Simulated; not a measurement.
# InP3: a relaxation, part 3 of 3

Aim: relax the cell and atoms of InP3.

DFT r2SCAN, scalar-relativistic, plane waves, PAW. Earlier steps stand in the parts before.

**4. Second relaxation**

Input file input.yaml:

```yaml
crystal:
  lattice:
    - [3.7411719997, 2.1599666611, 3.3712094539]
    - [-3.7411719997, 2.1599666611, 3.3712094539]
    - [0.0, -4.3199333223, 3.3712094539]
  atoms:
    - { symbol: In, position: [0.2699245531, 0.2699245531, 0.2699245531] }
    - { symbol: In, position: [0.7300754469, 0.7300754469, 0.7300754469] }
    - { symbol: P, position: [0.7982725777, 0.2443957956, 0.7982725777] }
    - { symbol: P, position: [0.7982725777, 0.7982725777, 0.2443957956] }
    - { symbol: P, position: [0.2443957956, 0.7982725777, 0.7982725777] }
    - { symbol: P, position: [0.2017274223, 0.7556042044, 0.2017274223] }
    - { symbol: P, position: [0.7556042044, 0.2017274223, 0.2017274223] }
    - { symbol: P, position: [0.2017274223, 0.2017274223, 0.7556042044] }
basis:
  ecutwfc: 500
kpoints:
  mp_grid: { grid: [6, 6, 6] }
hamiltonian:
  xc: r2scan
scf:
  occupations: { method: gaussian, width: 0.1 }
output:
  forces: true
  stress: true
  eigenvalues: true
  write_density: true
  write_potential: true
  elf: true
  volumetric_format: npy
relax:
  adjacent_minimum: "off"
  f_tol: 0.005
  max_steps: 80
  cell: { stress_tol: 0.05 }
```

On the command line:

```console
dft run input.yaml --threads 2 --pin off --max-ram 5120MiB --backend cpu --events-out ev --progress --plain --runs-dir out
```

The program printed:

```text
Warning: RAYON_NUM_THREADS=2 ignored (pool sized by the plan → 2); use --threads N
Engine: dft, x86_64-unknown-linux-gnu
Pseudopotentials: kind: paw
Pseudopotential: In, paw, valence charge 13, recommended cutoff 500 eV (meta_gga), In.paw
Pseudopotential: P, paw, valence charge 5, recommended cutoff 500 eV (meta_gga), P.paw
Functional definition: r2SCAN
  parameter k0 = 0.174
  parameter k1 = 0.065
  parameter a1 = 4.9479
  exchange = r2scan_x(k0 = k0, k1 = k1, a1 = a1)
  correlation = r2scan_c
Crystal: 8 atoms, lattice volume = 163.453 Å³
Basis set: ecut = 500 eV, 4123 PW (Γ), exchange–correlation on 160×160×160 points (64 copies of the dense FFT grid, shifted against one another)
Bands: 36, of which v1, the nominal top of the filled ones, is band 28 counted from 1 (27 counted from 0)
Symmetry: 12 space group operations
Space group: R-3m (ITA 166), of the structure as read, at distance tolerance 5.5e-5 Å
k-points: 32 of 216
Non-local potential: In, projectors of the file, l = 0: 2, l = 1: 2, l = 2: 2, l = 3: 2
Non-local potential: P, projectors of the file, l = 0: 2, l = 1: 2, l = 2: 2
PAW form: soft (Blöchl's): semilocal exchange-correlation on the pseudo side does not see the compensation charge
PAW frozen core: In, regenerated for the run's functional (the file was generated under x = pbe(κ = 0.804, μ = 0.2195149727645171), c = pbe(β = 0.06672455060314922))
PAW frozen core: P, regenerated for the run's functional (the file was generated under x = pbe(κ = 0.804, μ = 0.2195149727645171), c = pbe(β = 0.06672455060314922))
PAW one-centre angular grid: In, 590 points (default); XC on 289 of its mesh's 2783 points in the sphere
PAW one-centre angular grid: P, 302 points (default); XC on 160 Gauss nodes
Initial density: superposition of atomic densities (neutral atoms: chi_scale 0, normalization atom), corrected by the library's trained network
Initial wavefunctions: pseudopotential atomic-orbital guess
Functional: x = r2scan, c = r2scan; τ floored in thin density (d = 2e-4 eV/Å³)
SCF iter   1: F=—  HF=-15779.711565 eV  |F-HF|=—  |Δ(HF+E_count)|=         —  Δρ=6.62e-3  dr2=4.92e-2  dr2_τ=5.03e-2  ethr=1.77e-3  ⟨swp⟩=9.3  Hψ=6399  notcnv=0
preconditioner: auto → Kerker (q_TF=auto, 2.282 Å⁻¹)  [metal: Δε(μ)=0.023 eV  Ē_g=12.313 eV  σ=0.100 eV  W_gap=0.13  n_scr=26 (ndim 8)  ℏωp=21.7 eV  f_vac=0.000  D(μ)=1.41/eV (n_scr^D=6)]
SCF iter   2: F=—  HF=-15779.781393 eV  |F-HF|=—  |Δ(HF+E_count)|=   6.98e-2  Δρ=3.55e-3  dr2=1.31e-2  dr2_τ=3.22e-4  ethr=8.78e-5  ⟨swp⟩=2.0  Hψ=2489  notcnv=0  defer=67
SCF iter   3: F=—  HF=-15779.782389 eV  |F-HF|=—  |Δ(HF+E_count)|=   9.96e-4  Δρ=8.57e-4  dr2=9.45e-4  dr2_τ=4.17e-5  ethr=2.33e-5  ⟨swp⟩=2.2  Hψ=1990  notcnv=0  defer=67
SCF iter   4: F=—  HF=-15779.782769 eV  |F-HF|=—  |Δ(HF+E_count)|=   3.80e-4  Δρ=1.60e-4  dr2=5.82e-5  dr2_τ=1.18e-6  ethr=1.69e-6  ⟨swp⟩=2.8  Hψ=2035  notcnv=0  defer=67
SCF iter   5: F=—  HF=-15779.782791 eV  |F-HF|=—  |Δ(HF+E_count)|=   2.23e-5  Δρ=3.20e-5  dr2=3.75e-6  dr2_τ=9.84e-8  ethr=1.04e-7  ⟨swp⟩=2.0  Hψ=1851  notcnv=0  defer=67
SCF iter   6: F=—  HF=-15779.782791 eV  |F-HF|=—  |Δ(HF+E_count)|=   1.93e-9  Δρ=1.02e-5  dr2=3.67e-7  dr2_τ=1.58e-8  ethr=6.69e-9  ⟨swp⟩=2.8  Hψ=2208  notcnv=0  defer=67
SCF iter   7: F=-15779.782791 eV  HF=-15779.782791 eV  |F-HF|=9.89e-9  |Δ(HF+E_count)|=   1.99e-8  Δρ=3.74e-6  dr2=5.58e-8  dr2_τ=1.70e-9  ethr=1.79e-10  ⟨swp⟩=17.7  Hψ=9717  notcnv=0
SCF 1 converged in 7 iterations: F = -15779.782791 eV  dr2 = 5.58e-8
relax step   1: F+E_penalty+E_count = -15779.78279089 eV  Δ(F+E_penalty+E_count) = +0.000e0 eV  max|allowed force component| = 2.359e-2 eV/Å  Δτ_max = 0.0000 Å  P = -0.025 GPa  Ω = 163.453 Å³  (7 SCF iters, dr2 threshold 1.00e-7 eV, accepted)
Crystal: 8 atoms, lattice volume = 163.471 Å³
Initial density: handed on by an earlier stage of this run
Initial wavefunctions: those handed on with the density
iter 1 solved again at ethr=4.60e-7 eV; its pass at ethr=3.10e-3 eV (dr2=2.57e-4 eV) is discarded
SCF iter   1: F=—  HF=-15779.781937 eV  |F-HF|=—  |Δ(HF+E_count)|=         —  Δρ=3.72e-4  dr2=2.47e-4  dr2_τ=9.69e-4  ethr=4.60e-7  ⟨swp⟩=3.0  Hψ=6040  notcnv=0
preconditioner: auto → Kerker (q_TF=auto, 2.282 Å⁻¹)  [metal: Δε(μ)=0.057 eV  Ē_g=12.254 eV  σ=0.100 eV  W_gap=0.30  n_scr=26 (ndim 8)  ℏωp=21.7 eV  f_vac=0.000  D(μ)=1.70/eV (n_scr^D=6)]
SCF iter   2: F=—  HF=-15779.782894 eV  |F-HF|=—  |Δ(HF+E_count)|=   9.57e-4  Δρ=1.72e-4  dr2=4.16e-5  dr2_τ=1.90e-6  ethr=4.41e-7  ⟨swp⟩=2.2  Hψ=2063  notcnv=0
SCF iter   3: F=—  HF=-15779.782898 eV  |F-HF|=—  |Δ(HF+E_count)|=   3.75e-6  Δρ=8.85e-5  dr2=1.41e-5  dr2_τ=1.99e-7  ethr=7.43e-8  ⟨swp⟩=2.1  Hψ=1444  notcnv=0
SCF iter   4: F=—  HF=-15779.782904 eV  |F-HF|=—  |Δ(HF+E_count)|=   6.39e-6  Δρ=1.87e-5  dr2=1.21e-6  dr2_τ=1.58e-8  ethr=2.51e-8  ⟨swp⟩=2.0  Hψ=1599  notcnv=0
SCF iter   5: F=—  HF=-15779.782904 eV  |F-HF|=—  |Δ(HF+E_count)|=   5.24e-8  Δρ=5.01e-6  dr2=9.01e-8  dr2_τ=5.20e-10  ethr=2.15e-9  ⟨swp⟩=2.0  Hψ=2061  notcnv=0
SCF iter   6: F=-15779.782904 eV  HF=-15779.782904 eV  |F-HF|=6.61e-9  |Δ(HF+E_count)|=   5.02e-9  Δρ=1.63e-6  dr2=1.36e-8  dr2_τ=4.77e-10  ethr=6.21e-11  ⟨swp⟩=13.0  Hψ=8865  notcnv=0
SCF 2 converged in 6 iterations: F = -15779.782904 eV  dr2 = 1.36e-8
relax step   2: F+E_penalty+E_count = -15779.78290399 eV  Δ(F+E_penalty+E_count) = -1.131e-4 eV  max|allowed force component| = 1.205e-2 eV/Å  Δτ_max = 0.0043 Å  P = -0.051 GPa  Ω = 163.471 Å³  energy of the carried Pulay correction = -1.995e-6 eV  (6 SCF iters, dr2 threshold 3.48e-8 eV, accepted)
Crystal: 8 atoms, lattice volume = 163.386 Å³
iter 1 solved again at ethr=4.33e-8 eV; its pass at ethr=3.10e-3 eV (dr2=2.42e-5 eV) is discarded
SCF iter   1: F=—  HF=-15779.782942 eV  |F-HF|=—  |Δ(HF+E_count)|=         —  Δρ=1.09e-4  dr2=1.93e-5  dr2_τ=6.50e-5  ethr=4.33e-8  ⟨swp⟩=3.0  Hψ=6239  notcnv=0
preconditioner: auto → Kerker (q_TF=auto, 2.282 Å⁻¹)  [metal: Δε(μ)=0.055 eV  Ē_g=12.256 eV  σ=0.100 eV  W_gap=0.28  n_scr=26 (ndim 8)  ℏωp=21.7 eV  f_vac=0.000  D(μ)=1.65/eV (n_scr^D=6)]
SCF iter   2: F=—  HF=-15779.783028 eV  |F-HF|=—  |Δ(HF+E_count)|=   8.61e-5  Δρ=6.18e-5  dr2=6.99e-6  dr2_τ=1.31e-7  ethr=3.44e-8  ⟨swp⟩=2.0  Hψ=2052  notcnv=0
SCF iter   3: F=—  HF=-15779.783028 eV  |F-HF|=—  |Δ(HF+E_count)|=   3.38e-7  Δρ=3.03e-5  dr2=2.06e-6  dr2_τ=2.25e-8  ethr=1.25e-8  ⟨swp⟩=2.2  Hψ=1572  notcnv=0
SCF iter   4: F=—  HF=-15779.783029 eV  |F-HF|=—  |Δ(HF+E_count)|=   2.33e-7  Δρ=6.42e-6  dr2=1.33e-7  dr2_τ=1.33e-9  ethr=3.67e-9  ⟨swp⟩=2.0  Hψ=1634  notcnv=0
SCF iter   5: F=-15779.783029 eV  HF=-15779.783029 eV  |F-HF|=1.98e-9  |Δ(HF+E_count)|=   2.65e-8  Δρ=1.70e-6  dr2=9.42e-9  dr2_τ=7.83e-11  ethr=4.57e-11  ⟨swp⟩=12.8  Hψ=9034  notcnv=0
SCF 3 converged in 5 iterations: F = -15779.783029 eV  dr2 = 9.42e-9
relax step   3: F+E_penalty+E_count = -15779.78302873 eV  Δ(F+E_penalty+E_count) = -1.247e-4 eV  max|allowed force component| = 2.611e-3 eV/Å  Δτ_max = 0.0010 Å  P = -0.002 GPa  Ω = 163.386 Å³  energy of the carried Pulay correction = +7.094e-6 eV  (5 SCF iters, dr2 threshold 2.56e-8 eV, accepted)
Initial wavefunctions: pseudopotential atomic-orbital guess (no wavefunctions were taken with the density)
iter 1 solved again at ethr=5.49e-7 eV; its pass at ethr=3.10e-3 eV (dr2=3.07e-4 eV) is discarded
SCF iter   1: F=—  HF=-15779.783024 eV  |F-HF|=—  |Δ(HF+E_count)|=         —  Δρ=2.05e-6  dr2=1.05e-8  dr2_τ=4.37e-10  ethr=5.49e-7  ⟨swp⟩=4.0  Hψ=9718  notcnv=0
eigensolver tolerance schedule: the retry pair's looser diagonalisation over-reported the residual by 29317.86 of it (diagonalisation noise at an unbounded share of the residual, at the tolerance the schedule requests for it); recorded, not acted on — ethr = c·dr2/N_el stays at c = 1.0e-1
SCF iter   2: F=—  HF=-15779.783022 eV  |F-HF|=—  |Δ(HF+E_count)|=   2.21e-6  Δρ=1.22e-6  dr2=5.61e-9  dr2_τ=9.29e-11  ethr=1.87e-11  ⟨swp⟩=4.8  Hψ=3147  notcnv=0
SCF iter   3: F=—  HF=-15779.783022 eV  |F-HF|=—  |Δ(HF+E_count)|=  2.18e-10  Δρ=6.21e-7  dr2=1.52e-9  dr2_τ=5.66e-11  ethr=1.00e-11  ⟨swp⟩=2.3  Hψ=1535  notcnv=0
SCF iter   4: F=—  HF=-15779.783022 eV  |F-HF|=—  |Δ(HF+E_count)|=  1.31e-10  Δρ=4.26e-7  dr2=1.42e-10  dr2_τ=3.27e-11  ethr=2.72e-12  ⟨swp⟩=3.0  Hψ=2124  notcnv=0
SCF iter   5: F=-15779.783022 eV  HF=-15779.783022 eV  |F-HF|=7.28e-12  |Δ(HF+E_count)|=  9.46e-11  Δρ=1.03e-7  dr2=1.65e-11  dr2_τ=5.45e-13  ethr=1.00e-12  ⟨swp⟩=11.6  Hψ=7070  notcnv=0
SCF 4 converged in 5 iterations: F = -15779.783022 eV  dr2 = 1.65e-11
relax step   4: F+E_penalty+E_count = -15779.78302169 eV  Δ(F+E_penalty+E_count) = +7.033e-6 eV  max|allowed force component| = 2.621e-3 eV/Å  Δτ_max = 0.0000 Å  P = -0.002 GPa  Ω = 163.386 Å³  stress off target by 4.89e-3 GPa  SCF on the basis re-selected at this cell (its energy is not comparable with the rows above)  (5 SCF iters)
basis re-selected at this cell: Δ(F+E_penalty+E_count) = +7.033e-6 eV, ΔP = -0.000 GPa vs the last step (what re-selecting the basis moved, of the pressure what is left beyond the Pulay correction that the steps carried, after the strain that the cell walked since its last selection, with what the two solves' SCF thresholds leave and, on support functions, any second-order correction that the steps lacked; it is no measure of the basis error at this ecutwfc). This SCF's stress stands 4.89e-3 GPa from its target on what of the cell is left free (relax.cell.stress_tol is 5.00e-2 GPa) and its largest allowed force component is 2.62e-3 eV/Å (relax.f_tol is 5.00e-3 eV/Å): within both
SCF converged after 5 iterations
Free energy (F): -15779.783022 eV
Harris-Foulkes:  -15779.783022 eV  (|F-HF|=7.28e-12)
Internal energy: -15779.774754 eV  (E = F + TS)
E sigma→0 (E₀):  -15779.778888 eV
Entropy (-TS):   -0.008267 eV (-1.033 meV/atom)
Fermi energy:    7.901997 eV
--- Per-component energies (eV) ---
  E_band       = -59.771294
  E_kinetic    = 905.662088
  E_local      = -2915.505064  (includes V_loc(G=0)·N_el)
  E_nonlocal   = 936.400365
  E_hartree    = 1129.398519
  E_xc         = -751.164149
  E_vxc        = -602.233294  (∫ρ·V_xc dr)
  E_paw        = -11825.150705  (= ΣΔE_a)
  E_vpaw       = -675.012898  (= ΣTr[D̂ρ^β])
  E_aug_tail   = 0.000019  (compensation charges beyond the density's cutoff)
  E_vtau       = 32.120429  (kinetic-family band-sum trace: ∫τ·v_τ [+ j·A + Jᵃ·Aᵃ] dr)
  E_ewald      = -3260.801866
  E_core_change = 1.386039  (= ΣΔE_core)
  E_smearing   = -0.008267  (= −TS)
  E_closure    = 0.000000  (closes the sum)
  Σ components = -15779.783022   (vs F -15779.783022, Δ=0.00e0)
--- Forces (eV/Å), atoms counted from 1 ---
  atom   1  In     0.00000000    -0.00000000     0.00090367
  atom   2  In    -0.00000000     0.00000000    -0.00090367
  atom   3  P      0.00226946    -0.00131027     0.00199647
  atom   4  P      0.00000000     0.00262055     0.00199647
  atom   5  P     -0.00226946    -0.00131027     0.00199647
  atom   6  P     -0.00226946     0.00131027    -0.00199647
  atom   7  P      0.00226946     0.00131027    -0.00199647
  atom   8  P     -0.00000000    -0.00262055    -0.00199647
  max |Σ_I F_I| component: 2.39e-17 eV/Å
--- Stress (GPa, compression-positive) ---
       -0.004894       0.000000       0.000000
        0.000000      -0.004894      -0.000000
        0.000000      -0.000000       0.002956
  P = ⅓ Tr σ = -0.0023 GPa (-0.023 kbar)
--- Band table (eV; the first three rows and the last of 32) ---
  k-point 0: bands = ["-7.1361", "-7.1361", "-7.0064", "-7.0064", "-6.9223", "-6.9104", "-6.8923", "-6.8923", "-6.8712", "-6.8712", "-6.8365", "-4.0767", "-4.0767", "-0.7467", "-0.7467", "-0.0501", "1.2150", "2.8833", "2.8833", "3.3713", "4.5421", "4.5421", "4.6106", "5.6912", "5.6912", "6.0010", "7.1665", "7.1665", "7.7929", "7.8061", "10.4567", "10.5513", "10.5513", "11.8071", "12.7935", "12.7935"]
  k-point 1: bands = ["-7.1495", "-7.1274", "-7.0115", "-7.0021", "-6.9280", "-6.9218", "-6.8919", "-6.8913", "-6.8769", "-6.8735", "-6.7009", "-4.2736", "-4.0493", "-0.9705", "-0.8337", "0.1344", "1.5141", "2.6682", "2.9635", "3.4613", "4.3117", "4.5443", "4.9737", "5.1823", "5.6026", "6.1816", "6.8026", "6.9971", "7.7889", "9.0206", "10.6081", "10.9214", "10.9986", "12.0531", "12.2591", "13.0305"]
  k-point 2: bands = ["-7.1605", "-7.1070", "-7.0247", "-6.9976", "-6.9318", "-6.9236", "-6.8899", "-6.8886", "-6.8797", "-6.8793", "-6.4262", "-4.7134", "-3.9904", "-1.1526", "-1.0167", "0.2140", "2.1150", "2.6235", "3.2465", "3.2874", "3.8329", "4.3227", "5.1923", "5.2914", "5.3544", "6.1810", "6.6390", "6.7345", "8.8073", "9.9972", "10.8391", "11.5119", "11.6231", "11.6357", "12.6385", "12.8496"]
  k-point 31: bands = ["-7.0716", "-6.9976", "-6.9976", "-6.9784", "-6.9784", "-6.9141", "-6.9104", "-6.9104", "-6.8855", "-6.8855", "-5.8094", "-4.4800", "-4.4800", "-1.9145", "-1.9145", "-0.5406", "0.6304", "0.8261", "4.2161", "4.8616", "4.8616", "6.0451", "6.0451", "6.8303", "7.8950", "7.8950", "8.1247", "8.1247", "9.8818", "9.9555", "9.9555", "10.2554", "10.2554", "10.3295", "10.6856", "11.2149"]
--- Relaxed structure (3 steps of the walk, 3 accepted, 1 SCFs on fresh bases) ---
  F+E_penalty+E_count = -15779.78302169 eV   max|allowed force component| = 2.621e-3 eV/Å   (the final SCF, on the basis selected at the relaxed cell)
  cell:  # Å, volume = 163.3862 Å³
    - [3.7414989588791623, 2.1601554310649322, 3.369251983545031]
    - [-3.7414989588791623, 2.1601554310649322, 3.369251983545031]
    - [8.533053147455682e-35, -4.320310862179835, 3.369251983512992]
  atoms:
    - { symbol: In, position: [0.270251997984979, 0.270251997984979, 0.270251997984979] }
    - { symbol: In, position: [0.7297480020150211, 0.7297480020150211, 0.7297480020150211] }
    - { symbol: P, position: [0.7982893842180723, 0.2446976854819191, 0.7982893842180725] }
    - { symbol: P, position: [0.7982893842180725, 0.7982893842180725, 0.24469768548191917] }
    - { symbol: P, position: [0.2446976854819191, 0.7982893842180723, 0.7982893842180725] }
    - { symbol: P, position: [0.20171061578192764, 0.7553023145180808, 0.20171061578192764] }
    - { symbol: P, position: [0.7553023145180808, 0.20171061578192764, 0.20171061578192764] }
    - { symbol: P, position: [0.20171061578192773, 0.20171061578192773, 0.7553023145180809] }
```

Run time: 50 s. Hardware: 2 threads of Intel Xeon Platinum 8375C at 2.90GHz (Ice Lake), shared host; peak memory 0.85 GiB.

Step by step:

```
step  E - E(step 1) (eV/cell)  largest force component (eV/Å)  pressure (GPa)  volume (Å³)
   1                   0.0000                          0.0236           -0.03       163.45
   2                  -0.0001                          0.0120           -0.05       163.47
   3                  -0.0002                          0.0026            0.00       163.39
   4                  -0.0002                          0.0026            0.00       163.39
```

Step 1 is the start. Step 4 repeats the geometry before it on a plane-wave basis chosen anew for that cell, so its energy need not be comparable with the rows above.

Lengths and angles in the start's conventional setting:

|  | before | after | change |
| --- | --- | --- | --- |
| a (Å) | 7.482 | 7.483 | 0.0 % |
| b (Å) | 7.482 | 7.483 | 0.0 % |
| c (Å) | 10.114 | 10.108 | -0.1 % |
| volume (Å³/atom) | 20.43 | 20.42 | 0.0 % |
| shortest distance (Å) | 2.206 | 2.205 | 0.0 % |
| space group (0.01 Å) | R-3m | R-3m | same |

Forces and stress were held to the start's 12 operations: a distortion of lower symmetry was not tested.

Axes a, b and c in the maps are those of this run's conventional cell (a, b, c = 7.483, 7.483, 10.108 Å).

Density in a lattice plane of the grid's cell (edges 7.48 and 7.48 Å, at 0.053 of the third edge), which holds In and P.

Values in e/Å³, 12 rows by 12 columns:
```
 0.15  0.51  0.49  0.60  0.22  0.05  0.05  0.22  0.58  0.50  0.52  0.16
 0.46  0.49  0.22  0.62  0.17  0.08  0.17  0.63  0.21  0.47  0.47  0.23
 0.56  0.60  0.62  0.29  0.17  0.16  0.28  0.63  0.59  0.56  0.35  0.35
 0.22  0.22  0.17  0.17  0.23  0.16  0.17  0.21  0.22  0.27  0.31  0.26
 0.06  0.05  0.08  0.16  0.16  0.08  0.05  0.06  0.11  0.23  0.23  0.11
 0.03  0.05  0.17  0.28  0.17  0.05  0.03  0.07  0.22  0.38  0.22  0.07
 0.06  0.22  0.63  0.63  0.21  0.06  0.07  0.35  2.87  2.76  0.34  0.07
 0.22  0.58  0.21  0.59  0.22  0.11  0.22  2.87 11.17  2.98  0.23  0.11
 0.56  0.50  0.47  0.56  0.27  0.23  0.38  2.76  2.98  0.44  0.23  0.26
 0.46  0.52  0.47  0.35  0.31  0.23  0.22  0.34  0.23  0.23  0.31  0.35
 0.15  0.16  0.23  0.35  0.26  0.11  0.07  0.07  0.11  0.26  0.35  0.23
 0.07  0.15  0.46  0.56  0.22  0.06  0.03  0.06  0.22  0.56  0.46  0.15
```
Columns run along the first of these edges and rows up along the second, over one cell in 12 and 12 even steps from the bottom left corner. Atoms in the plane (fractional): In at (0.67, 0.33), P at (0.15, 0.85), P at (0.70, 0.85), P at (0.15, 0.30).

ELF in the same plane.

Values, 12 rows by 12 columns:
```
0.22 0.62 0.25 0.57 0.57 0.08 0.08 0.57 0.55 0.25 0.63 0.22
0.71 0.25 0.07 0.88 0.54 0.13 0.54 0.89 0.02 0.27 0.70 0.32
0.78 0.57 0.88 0.72 0.21 0.20 0.74 0.89 0.56 0.78 0.56 0.56
0.44 0.57 0.54 0.21 0.19 0.20 0.54 0.57 0.44 0.52 0.57 0.51
0.06 0.08 0.13 0.20 0.20 0.13 0.08 0.07 0.23 0.59 0.59 0.22
0.02 0.08 0.54 0.74 0.54 0.08 0.02 0.11 0.22 0.21 0.22 0.11
0.06 0.57 0.89 0.89 0.57 0.07 0.11 0.21 0.16 0.17 0.22 0.11
0.44 0.55 0.02 0.56 0.44 0.23 0.22 0.16 0.00 0.16 0.23 0.22
0.78 0.25 0.27 0.78 0.52 0.59 0.21 0.17 0.16 0.24 0.58 0.52
0.71 0.63 0.70 0.56 0.57 0.59 0.22 0.22 0.23 0.58 0.57 0.56
0.22 0.22 0.32 0.56 0.51 0.22 0.11 0.11 0.22 0.52 0.56 0.31
0.04 0.22 0.71 0.78 0.44 0.06 0.02 0.06 0.44 0.78 0.71 0.22
```
Columns run along the first of these edges and rows up along the second, over one cell in 12 and 12 even steps from the bottom left corner. Atoms in the plane (fractional): In at (0.67, 0.33), P at (0.15, 0.85), P at (0.70, 0.85), P at (0.15, 0.30).

Both are smooth fields of the valence electrons: close to the nuclei they are not physical.

Outside the cores ELF peaks at 0.94 beside P, off the lines to its neighbours, 0.9 Å from P; 0.94 in the shell around P, 0.9 Å from P; 0.93 on the P–In line, 0.9 Å from P.

**5. What came out**

What follows sums up all 3 parts. Changes of volume or cell count from the first structure of part 1.

```
                                                               quantity                                                                        value
                                            relaxed cell (conventional)  a = 7.483 Å, b = 7.483 Å, c = 10.108 Å, α = 90.00°, β = 90.00°, γ = 120.00°
                                                   space group (0.01 Å)                                                               R-3m (No. 166)
                                                                 volume                                                                20.42 Å³/atom
formation energy (elements from runs with the same settings, not shown)                                                                -0.14 eV/atom
                                                        gap on the mesh                                                                 none (metal)
```

What this shows: The relaxed volume is 3.2 % larger than at the start.
